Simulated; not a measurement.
**ZnNi: a line through a two-coordinate scan**

How does the energy of ZnNi (P4/mmm, No. 123; 2 atoms in the cell) vary with lattice constant a (and b), at lattice constant c = 3.029 Å?

Program: an electronic-structure code. Level of theory: DFT PBE, scalar-relativistic, plane waves, PAW. These are calculated values, not measurements.

**1. The system as given**

The structure is tetragonal, space group P4/mmm (No. 123). Conventional cell: a = 2.708 Å, b = 2.708 Å, c = 3.292 Å, α = 90.00°, β = 90.00°, γ = 90.00°. Zn (site symmetry 4/mmm) is surrounded by 8 Ni at 2.53 Å and 4 Zn at 2.71 Å. Ni (site symmetry 4/mmm) is surrounded by 8 Zn at 2.53 Å and 4 Ni at 2.71 Å.

Coordinates:

```
CELL_PARAMETERS angstrom
1.90324 -1.91469 0.21045
1.90324 1.91469 0.21045
-0.36180 0.00000 3.27225
ATOMIC_POSITIONS crystal
Zn 0.50000 0.50000 0.50000
Ni 0.00000 0.00000 0.00000
```

It goes back to a database entry, which need not be the stable form.

It is the result of an earlier relaxation at this level (volume 12.07 Å³/atom; gap on the mesh: none (metal)).

**2. The scan**

The energy is mapped over the lattice constants a and c of the conventional cell.

- lattice constant a (and b): 7 values from 2.627 to 2.789 Å
- lattice constant c: 7 values from 3.029 to 3.556 Å

Nothing else is relaxed (symmetry fixes all fractional coordinates). Energies count from the relaxed crystal. Points are written as (first, second).

**3. The run at (2.654 Å, 3.029 Å)**

The input, input.yaml:

```yaml
crystal:
  lattice:
    - [1.8651529411, -1.8763780509, 0.2062367726]
    - [1.8651529411, 1.8763780509, 0.2062367726]
    - [-0.3328527077, 0.0, 3.0104548685]
  atoms:
    - { symbol: Zn, position: [0.5, 0.5, 0.5] }
    - { symbol: Ni, position: [0.0, 0.0, 0.0] }
basis:
  ecutwfc: 520.0
kpoints:
  mp_grid: { grid: [16, 16, 14] }
hamiltonian:
  xc: pbe
scf:
  occupations: { method: gaussian, width: 0.15 }
output:
  forces: true
  stress: true
  eigenvalues: true
```

Launch:

```
$ dft run input.yaml --threads 2 --pin off --max-ram 4096MiB --backend cpu --events-out ev --progress --plain --runs-dir out
```

The program printed (excerpt; [...] marks lines left out):

```text
Warning: 4 symmetry operations that the atoms keep within the bar at which the run's group was sought (crystal.symmetry.tolerance 1.0e-5, or twice it) were not taken beside the 4 unitary ones that the detection took (of a slab, those that keep its plane). If the more symmetric cell is [...]
Warning: RAYON_NUM_THREADS=2 ignored (pool sized by the plan → 2); use --threads N
[...]
Pseudopotentials: kind: paw
Pseudopotential: Zn, paw, valence charge 12, recommended cutoff 420 eV (normal), Zn.paw
Pseudopotential: Ni, paw, valence charge 18, recommended cutoff 420 eV (normal), Ni.paw
Functional definition: PBE
[...]
Crystal: 2 atoms, lattice volume = 21.329 Å³
Basis set: ecut = 520 eV, 575 PW (Γ), exchange–correlation on 40×40×48 points (8 copies of the dense FFT grid, shifted against one another)
Bands: 19, of which v1, the nominal top of the filled ones, is band 15 counted from 1 (14 counted from 0)
Symmetry: 4 space group operations
Space group: C2/m (ITA 12), of the structure as read, at distance tolerance 2.8e-5 Å
k-points: 962 of 3584
[...]
SCF iter   1: F=—  HF=-9159.063598 eV  |F-HF|=—  |Δ(HF+E_count)|=         —  Δρ=4.53e-3  dr2=2.19e-3  ethr=1.77e-3  ⟨swp⟩=5.5  Hψ=88601  notcnv=0
[...]
SCF iter   6: F=-9159.063451 eV  HF=-9159.063451 eV  |F-HF|=1.92e-8  |Δ(HF+E_count)|=   2.09e-7  Δρ=1.85e-5  dr2=2.68e-8  ethr=3.33e-10  ⟨swp⟩=5.7  Hψ=107628  notcnv=0
[...]
SCF converged after 6 iterations
Free energy (F): -9159.063451 eV
[...]
E sigma→0 (E₀):  -9159.060281 eV
Entropy (-TS):   -0.006341 eV (-3.170 meV/atom)
Fermi energy:    17.614414 eV
[...]
--- Forces (eV/Å), atoms counted from 1 ---
  atom   1  Zn     0.00000000     0.00000000     0.00000000
  atom   2  Ni    -0.00000000     0.00000000    -0.00000000
[...]
--- Stress (GPa, compression-positive) ---
       24.054918      -0.000000      -0.226441
       -0.000000      24.048261      -0.000000
       -0.226441      -0.000000      26.065471
  P = ⅓ Tr σ = 24.7229 GPa (247.229 kbar)
--- Band table (eV; the first three rows and the last of 962) ---
  k-point 0: bands = ["-85.5294", "-45.9404", "-45.9197", "-45.9196", "6.5031", "9.4614", "9.5167", "10.5185", "10.5187", "10.7087", "14.9202", "15.1622", "16.5347", "16.5347", "16.7103", "22.1088", "27.1534", "27.1537", "28.8180"]
[...]
```

It took 10 s on 2 threads of Intel Xeon Platinum 8488C (Sapphire Rapids), shared host; peak memory 0.76 GiB.

Energy on the map's scale: 99 meV/atom.

**4. Grid point (2.681 Å, 3.029 Å)**

Edit input.yaml of step 3 so:

```diff
@@ -2,4 +2,4 @@
   lattice:
-    - [1.8651529411, -1.8763780509, 0.2062367726]
-    - [1.8651529411, 1.8763780509, 0.2062367726]
+    - [1.8842001919, -1.8955399174, 0.2083427431]
+    - [1.8842001919, 1.8955399174, 0.2083427431]
     - [-0.3328527077, 0.0, 3.0104548685]
```

Launch:

```
$ dft run input.yaml --threads 2 --pin off --max-ram 4096MiB --backend cpu --events-out ev --progress --plain --runs-dir out
```

The program printed (excerpt; [...] marks lines left out):

```text
Warning: 4 symmetry operations that the atoms keep within the bar at which the run's group was sought (crystal.symmetry.tolerance 1.0e-5, or twice it) were not taken beside the 4 unitary ones that the detection took (of a slab, those that keep its plane). If the more symmetric cell is [...]
Warning: RAYON_NUM_THREADS=2 ignored (pool sized by the plan → 2); use --threads N
[...]
Pseudopotentials: kind: paw
Pseudopotential: Zn, paw, valence charge 12, recommended cutoff 420 eV (normal), Zn.paw
Pseudopotential: Ni, paw, valence charge 18, recommended cutoff 420 eV (normal), Ni.paw
Functional definition: PBE
[...]
Crystal: 2 atoms, lattice volume = 21.767 Å³
Basis set: ecut = 520 eV, 575 PW (Γ), exchange–correlation on 40×40×48 points (8 copies of the dense FFT grid, shifted against one another)
Bands: 19, of which v1, the nominal top of the filled ones, is band 15 counted from 1 (14 counted from 0)
Symmetry: 4 space group operations
Space group: C2/m (ITA 12), of the structure as read, at distance tolerance 2.8e-5 Å
k-points: 962 of 3584
[...]
SCF iter   1: F=—  HF=-9159.122290 eV  |F-HF|=—  |Δ(HF+E_count)|=         —  Δρ=5.24e-3  dr2=2.98e-3  ethr=1.77e-3  ⟨swp⟩=5.4  Hψ=88480  notcnv=0
[...]
SCF iter   6: F=-9159.122008 eV  HF=-9159.122008 eV  |F-HF|=1.50e-8  |Δ(HF+E_count)|=   2.92e-7  Δρ=1.46e-5  dr2=1.12e-8  ethr=3.33e-10  ⟨swp⟩=7.5  Hψ=103777  notcnv=0
[...]
SCF converged after 6 iterations
Free energy (F): -9159.122008 eV
[...]
E sigma→0 (E₀):  -9159.118598 eV
Entropy (-TS):   -0.006820 eV (-3.410 meV/atom)
Fermi energy:    17.174239 eV
[...]
--- Forces (eV/Å), atoms counted from 1 ---
  atom   1  Zn     0.00000000     0.00000000     0.00000000
  atom   2  Ni     0.00000000     0.00000000    -0.00000000
[...]
--- Stress (GPa, compression-positive) ---
       18.929574      -0.000000      -0.252621
       -0.000000      18.919328      -0.000000
       -0.252621      -0.000000      21.174935
  P = ⅓ Tr σ = 19.6746 GPa (196.746 kbar)
--- Band table (eV; the first three rows and the last of 962) ---
  k-point 0: bands = ["-85.9335", "-46.3380", "-46.3287", "-46.3286", "6.2334", "9.1238", "9.1791", "10.1328", "10.1330", "10.3030", "14.5570", "14.7806", "16.1149", "16.1149", "16.2711", "21.8433", "26.4488", "26.4491", "28.4072"]
[...]
```

It took 8.5 s on 2 threads of Intel Xeon Platinum 8488C (Sapphire Rapids), shared host; peak memory 0.78 GiB.

On the map this point reads 70 meV/atom.

**5. The run at (2.708 Å, 3.029 Å)**

Edit input.yaml of step 4 so:

```diff
@@ -2,4 +2,4 @@
   lattice:
-    - [1.8842001919, -1.8955399174, 0.2083427431]
-    - [1.8842001919, 1.8955399174, 0.2083427431]
+    - [1.9032406272, -1.9146949275, 0.2104479599]
+    - [1.9032406272, 1.9146949275, 0.2104479599]
     - [-0.3328527077, 0.0, 3.0104548685]
```

Launch:

```
$ dft run input.yaml --threads 2 --pin off --max-ram 4096MiB --backend cpu --events-out ev --progress --plain --runs-dir out
```

The program printed (excerpt; [...] marks lines left out):

```text
Warning: 4 symmetry operations that the atoms keep within the bar at which the run's group was sought (crystal.symmetry.tolerance 1.0e-5, or twice it) were not taken beside the 4 unitary ones that the detection took (of a slab, those that keep its plane). If the more symmetric cell is [...]
Warning: RAYON_NUM_THREADS=2 ignored (pool sized by the plan → 2); use --threads N
[...]
Pseudopotentials: kind: paw
Pseudopotential: Zn, paw, valence charge 12, recommended cutoff 420 eV (normal), Zn.paw
Pseudopotential: Ni, paw, valence charge 18, recommended cutoff 420 eV (normal), Ni.paw
Functional definition: PBE
[...]
Crystal: 2 atoms, lattice volume = 22.209 Å³
Basis set: ecut = 520 eV, 595 PW (Γ), exchange–correlation on 48×48×48 points (8 copies of the dense FFT grid, shifted against one another)
Bands: 19, of which v1, the nominal top of the filled ones, is band 15 counted from 1 (14 counted from 0)
Symmetry: 4 space group operations
Space group: C2/m (ITA 12), of the structure as read, at distance tolerance 2.8e-5 Å
k-points: 962 of 3584
[...]
SCF iter   1: F=—  HF=-9159.168211 eV  |F-HF|=—  |Δ(HF+E_count)|=         —  Δρ=5.88e-3  dr2=3.80e-3  ethr=1.77e-3  ⟨swp⟩=5.3  Hψ=87219  notcnv=0
[...]
SCF iter   6: F=-9159.167693 eV  HF=-9159.167693 eV  |F-HF|=8.44e-9  |Δ(HF+E_count)|=   3.52e-7  Δρ=1.40e-5  dr2=1.22e-8  ethr=3.33e-10  ⟨swp⟩=7.2  Hψ=100992  notcnv=0
[...]
SCF converged after 6 iterations
Free energy (F): -9159.167693 eV
[...]
E sigma→0 (E₀):  -9159.163933 eV
Entropy (-TS):   -0.007519 eV (-3.760 meV/atom)
Fermi energy:    16.746268 eV
[...]
--- Forces (eV/Å), atoms counted from 1 ---
  atom   1  Zn     0.00000000     0.00000000     0.00000000
  atom   2  Ni    -0.00000000     0.00000000    -0.00000000
[...]
--- Stress (GPa, compression-positive) ---
       14.308551      -0.000000      -0.269695
       -0.000000      14.295722      -0.000000
       -0.269695      -0.000000      16.707308
  P = ⅓ Tr σ = 15.1039 GPa (151.039 kbar)
--- Band table (eV; the first three rows and the last of 962) ---
  k-point 0: bands = ["-86.3247", "-46.7241", "-46.7241", "-46.7235", "5.9728", "8.7939", "8.8486", "9.7574", "9.7576", "9.9086", "14.2043", "14.4102", "15.7089", "15.7089", "15.8468", "21.5871", "25.7666", "25.7669", "28.0105"]
[...]
```

Wall time 8.8 s (2 threads of Intel Xeon Platinum 8488C (Sapphire Rapids), shared host); peak memory 0.77 GiB.

Energy on the map's scale: 47 meV/atom.

**6. The run at (2.735 Å, 3.029 Å)**

Edit input.yaml of step 5 so:

```diff
@@ -2,4 +2,4 @@
   lattice:
-    - [1.9032406272, -1.9146949275, 0.2104479599]
-    - [1.9032406272, 1.9146949275, 0.2104479599]
+    - [1.9222946933, -1.9338636504, 0.2125546839]
+    - [1.9222946933, 1.9338636504, 0.2125546839]
     - [-0.3328527077, 0.0, 3.0104548685]
```

Launch:

```
$ dft run input.yaml --threads 2 --pin off --max-ram 4096MiB --backend cpu --events-out ev --progress --plain --runs-dir out
```

The program printed (excerpt; [...] marks lines left out):

```text
Warning: 4 symmetry operations that the atoms keep within the bar at which the run's group was sought (crystal.symmetry.tolerance 1.0e-5, or twice it) were not taken beside the 4 unitary ones that the detection took (of a slab, those that keep its plane). If the more symmetric cell is [...]
Warning: RAYON_NUM_THREADS=2 ignored (pool sized by the plan → 2); use --threads N
[...]
Pseudopotentials: kind: paw
Pseudopotential: Zn, paw, valence charge 12, recommended cutoff 420 eV (normal), Zn.paw
Pseudopotential: Ni, paw, valence charge 18, recommended cutoff 420 eV (normal), Ni.paw
Functional definition: PBE
[...]
Crystal: 2 atoms, lattice volume = 22.656 Å³
Basis set: ecut = 520 eV, 619 PW (Γ), exchange–correlation on 48×48×48 points (8 copies of the dense FFT grid, shifted against one another)
Bands: 19, of which v1, the nominal top of the filled ones, is band 15 counted from 1 (14 counted from 0)
Symmetry: 4 space group operations
Space group: C2/m (ITA 12), of the structure as read, at distance tolerance 2.8e-5 Å
k-points: 962 of 3584
[...]
SCF iter   1: F=—  HF=-9159.202298 eV  |F-HF|=—  |Δ(HF+E_count)|=         —  Δρ=6.40e-3  dr2=4.57e-3  ethr=1.77e-3  ⟨swp⟩=5.1  Hψ=85033  notcnv=0
[...]
SCF iter   6: F=-9159.201633 eV  HF=-9159.201633 eV  |F-HF|=8.80e-9  |Δ(HF+E_count)|=   3.35e-7  Δρ=1.13e-5  dr2=8.84e-9  ethr=3.33e-10  ⟨swp⟩=6.9  Hψ=97889  notcnv=0
[...]
SCF converged after 6 iterations
Free energy (F): -9159.201633 eV
[...]
E sigma→0 (E₀):  -9159.197420 eV
Entropy (-TS):   -0.008426 eV (-4.213 meV/atom)
Fermi energy:    16.330250 eV
[...]
--- Forces (eV/Å), atoms counted from 1 ---
  atom   1  Zn     0.00000000     0.00000000    -0.00000000
  atom   2  Ni     0.00000000     0.00000000     0.00000000
[...]
--- Stress (GPa, compression-positive) ---
       10.153413      -0.000000      -0.274821
       -0.000000      10.139323      -0.000000
       -0.274821      -0.000000      12.598778
  P = ⅓ Tr σ = 10.9638 GPa (109.638 kbar)
--- Band table (eV; the first three rows and the last of 962) ---
  k-point 0: bands = ["-86.7037", "-47.1066", "-47.1066", "-47.0980", "5.7206", "8.4713", "8.5245", "9.3913", "9.3914", "9.5247", "13.8619", "14.0502", "15.3156", "15.3157", "15.4366", "21.3394", "25.1053", "25.1057", "27.6270"]
[...]
```

It took 8.7 s on 2 threads of Intel Xeon Platinum 8488C (Sapphire Rapids), shared host; peak memory 0.79 GiB.

On the map this point reads 30 meV/atom.

**7. Grid point (2.762 Å, 3.029 Å)**

Edit input.yaml of step 6 so:

```diff
@@ -2,4 +2,4 @@
   lattice:
-    - [1.9222946933, -1.9338636504, 0.2125546839]
-    - [1.9222946933, 1.9338636504, 0.2125546839]
+    - [1.941271659, -1.9529548089, 0.2146528833]
+    - [1.941271659, 1.9529548089, 0.2146528833]
     - [-0.3328527077, 0.0, 3.0104548685]
```

Launch:

```
$ dft run input.yaml --threads 2 --pin off --max-ram 4096MiB --backend cpu --events-out ev --progress --plain --runs-dir out
```

The program printed (excerpt; [...] marks lines left out):

```text
Warning: 4 symmetry operations that the atoms keep within the bar at which the run's group was sought (crystal.symmetry.tolerance 1.0e-5, or twice it) were not taken beside the 4 unitary ones that the detection took (of a slab, those that keep its plane). If the more symmetric cell is [...]
Warning: RAYON_NUM_THREADS=2 ignored (pool sized by the plan → 2); use --threads N
[...]
Pseudopotentials: kind: paw
Pseudopotential: Zn, paw, valence charge 12, recommended cutoff 420 eV (normal), Zn.paw
Pseudopotential: Ni, paw, valence charge 18, recommended cutoff 420 eV (normal), Ni.paw
Functional definition: PBE
[...]
Crystal: 2 atoms, lattice volume = 23.106 Å³
Basis set: ecut = 520 eV, 643 PW (Γ), exchange–correlation on 48×48×48 points (8 copies of the dense FFT grid, shifted against one another)
Bands: 19, of which v1, the nominal top of the filled ones, is band 15 counted from 1 (14 counted from 0)
Symmetry: 4 space group operations
Space group: C2/m (ITA 12), of the structure as read, at distance tolerance 2.8e-5 Å
k-points: 962 of 3584
[...]
SCF iter   1: F=—  HF=-9159.225481 eV  |F-HF|=—  |Δ(HF+E_count)|=         —  Δρ=6.77e-3  dr2=5.21e-3  ethr=1.77e-3  ⟨swp⟩=5.0  Hψ=83439  notcnv=0
[...]
SCF iter   6: F=-9159.224750 eV  HF=-9159.224750 eV  |F-HF|=7.30e-9  |Δ(HF+E_count)|=   2.34e-7  Δρ=9.79e-6  dr2=9.60e-9  ethr=3.33e-10  ⟨swp⟩=6.8  Hψ=96501  notcnv=0
[...]
SCF converged after 6 iterations
Free energy (F): -9159.224750 eV
[...]
E sigma→0 (E₀):  -9159.220021 eV
Entropy (-TS):   -0.009458 eV (-4.729 meV/atom)
Fermi energy:    15.928005 eV
[...]
--- Forces (eV/Å), atoms counted from 1 ---
  atom   1  Zn     0.00000000    -0.00000000     0.00000000
  atom   2  Ni    -0.00000000     0.00000000     0.00000000
[...]
--- Stress (GPa, compression-positive) ---
        6.444564      -0.000000      -0.267657
       -0.000000       6.430572      -0.000000
       -0.267657      -0.000000       8.826701
  P = ⅓ Tr σ = 7.2339 GPa (72.339 kbar)
--- Band table (eV; the first three rows and the last of 962) ---
  k-point 0: bands = ["-87.0693", "-47.4749", "-47.4749", "-47.4603", "5.4776", "8.1570", "8.2080", "9.0358", "9.0360", "9.1525", "13.5311", "13.7018", "14.9365", "14.9365", "15.0417", "21.1010", "24.4674", "24.4677", "27.2577"]
[...]
```

Run time: 8.2 s. Hardware: 2 threads of Intel Xeon Platinum 8488C (Sapphire Rapids), shared host; peak memory 0.76 GiB.

That is 18 meV/atom from the zero.

**8. What came out**

| lattice constant a (and b) (Å) | step | energy (meV/atom) | slope (meV/atom per Å) | pressure (GPa) |
| --- | --- | --- | --- | --- |
| 2.627 | – | 135 | −1474 | 30.3 |
| 2.654 | 3 | 99 | −1206 | 24.7 |
| 2.681 | 4 | 70 | −958 | 19.7 |
| 2.708 | 5 | 47 | −731 | 15.1 |
| 2.735 | 6 | 30 | −524 | 11.0 |
| 2.762 | 7 | 18 | −335 | 7.2 |
| 2.789 | – | 12 | −163 | 3.9 |

Energies count from the relaxed crystal. Rows without a step come from runs not printed here or follow by symmetry. Slopes come from the forces and the stress, not from differences of energies.

What this shows: The energy is lowest at the end of the line, 2.789 Å, so the minimum along this coordinate may lie outside the range. The highest point, at 2.627 Å, lies 123 meV/atom above the lowest. This is one cut through a surface in two coordinates; the map's lowest point lies off it. Metallic runs without spin could have a lower magnetic solution.
